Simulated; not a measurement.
# CdS (P3m1): levels without and with spin-orbit coupling from a Python script

Aim: the levels without and with spin-orbit coupling, for CdS (P3m1), run from a script.

All numbers are computed with an electronic-structure code through its Python package. The levels of theory stand in the script.

## Step 1: The system

It takes space group P3m1 (No. 156, trigonal). The conventional cell has a = 4.261 Å, b = 4.261 Å, c = 5.804 Å, α = 90.00°, β = 90.00°, γ = 120.00°. Around Cd (site symmetry 3m) lie 3 S at 2.46 Å. S (site symmetry 3m) has 3 Cd at 2.46 Å as nearest neighbours.

The script holds or builds the structure itself.

## Step 2: Script

soc_cds.py

```python
import warnings

import dft as az

FUNCTIONAL = "pbesol"
DISPERSION = "d4"
KMESH = (6, 6, 4)
FILLING = "fixed"


def main() -> None:
    warnings.simplefilter("ignore", az.DeckWarning)

    cds = (
        az.Lattice.of([4.26117, 0.0, 0.0], [-2.130585, 3.690281, 0.0], [0.0, 0.0, 5.804173])
        .atom("Cd", [0.0, 0.0, 0.442692])
        .atom("S", [2 / 3, 1 / 3, 0.434308])
    )

    model = cds.calculation()
    model = model.functional(FUNCTIONAL, dispersion=DISPERSION).basis(16 * az.Ha)
    model = model.kpoints(*KMESH).occupations(FILLING)
    model = model.band_table()
    for label, variant in (("scalar-relativistic", model), ("spin-orbit", model.spin(soc=True))):
        data = variant.run().report
        zero = data["band_edges_ev"][0] if data.get("band_edges_ev") else data["fermi_energy_ev"]
        near = [round(e - zero, 3) for e in data["eigenvalues_ev"][0] if abs(e - zero) < 3]
        print(label)
        print("  band edges (eV):", [round(e, 3) for e in data.get("band_edges_ev") or []] or "none reported")
        print("  levels at k =", data["kpoints_frac"][0], "within 3 eV of the zero:", near)


if __name__ == "__main__":
    main()
```

## Step 3: What the engine is handed

The engine receives this input (first run):

```yaml
crystal:
  lattice:
    - [4.26117, 0.0, 0.0]
    - [-2.130585, 3.690281, 0.0]
    - [0.0, 0.0, 5.804173]
  atoms:
    - { symbol: Cd, position: [0.0, 0.0, 0.442692] }
    - { symbol: S, position: [0.6666666666666666, 0.3333333333333333, 0.434308] }
basis:
  ecutwfc: 435.382179935808
kpoints:
  mp_grid:
    grid: [6, 6, 4]
hamiltonian:
  xc: pbesol
  dispersion: d4
scf:
  occupations:
    method: fixed
output:
  eigenvalues: true
```

## Step 4: Running it

On the command line:

```console
$ python soc_cds.py
```

Log:

```text
scalar-relativistic
  band edges (eV): [0.844, 2.258]
  levels at k = [0.0, 0.0, 0.0] within 3 eV of the zero: [-1.045, -0.004, -0.004, 1.414]
spin-orbit
  band edges (eV): [0.851, 2.259]
  levels at k = [0.0, 0.0, 0.0] within 3 eV of the zero: [-1.055, -1.055, -0.021, -0.021, -0.004, -0.004, 1.408, 1.408]
```

Wall time 21 s (1 thread of Arm Neoverse V1, shared host); peak memory 0.58 GiB.

## Step 5: Inputs of later runs

The engine's inputs for the other runs:

Run 2, against run 1:

```diff
@@ -16,0 +17,3 @@
+magnetization:
+  noncollinear: true
+  spin_orbit: true
```

## Step 6: The runs side by side

One row for each of the 2 runs:

| run | spin-orbit | energy (eV/atom) | gap on the mesh (eV) | iterations in all | CPU time (s) |
| --- | --- | --- | --- | --- | --- |
| 1 | not set | -4534.8825 | 1.41 | 7 | 3.3 |
| 2 | yes | -4536.2059 | 1.41 | 8 | 16 |

Totals under unlike functionals or potentials can't be compared directly.

## Step 7: Summary of results

```
                    quantity           value
               runs compared               2
band edges (eV) (as printed)  [0.851, 2.259]
```

**Reading.** In CPU time, run 2 (with spin-orbit coupling) cost about 4.9 times as much as run 1 (without spin-orbit coupling). The structure comes from a database of computed cells and needn't be a stable or known phase. Gaps and levels are Kohn-Sham values on a finite set of k-points. With spin-orbit coupling each level holds one electron and, with inversion or at time-reversal points, comes in pairs; a window in energy can cut a split set.
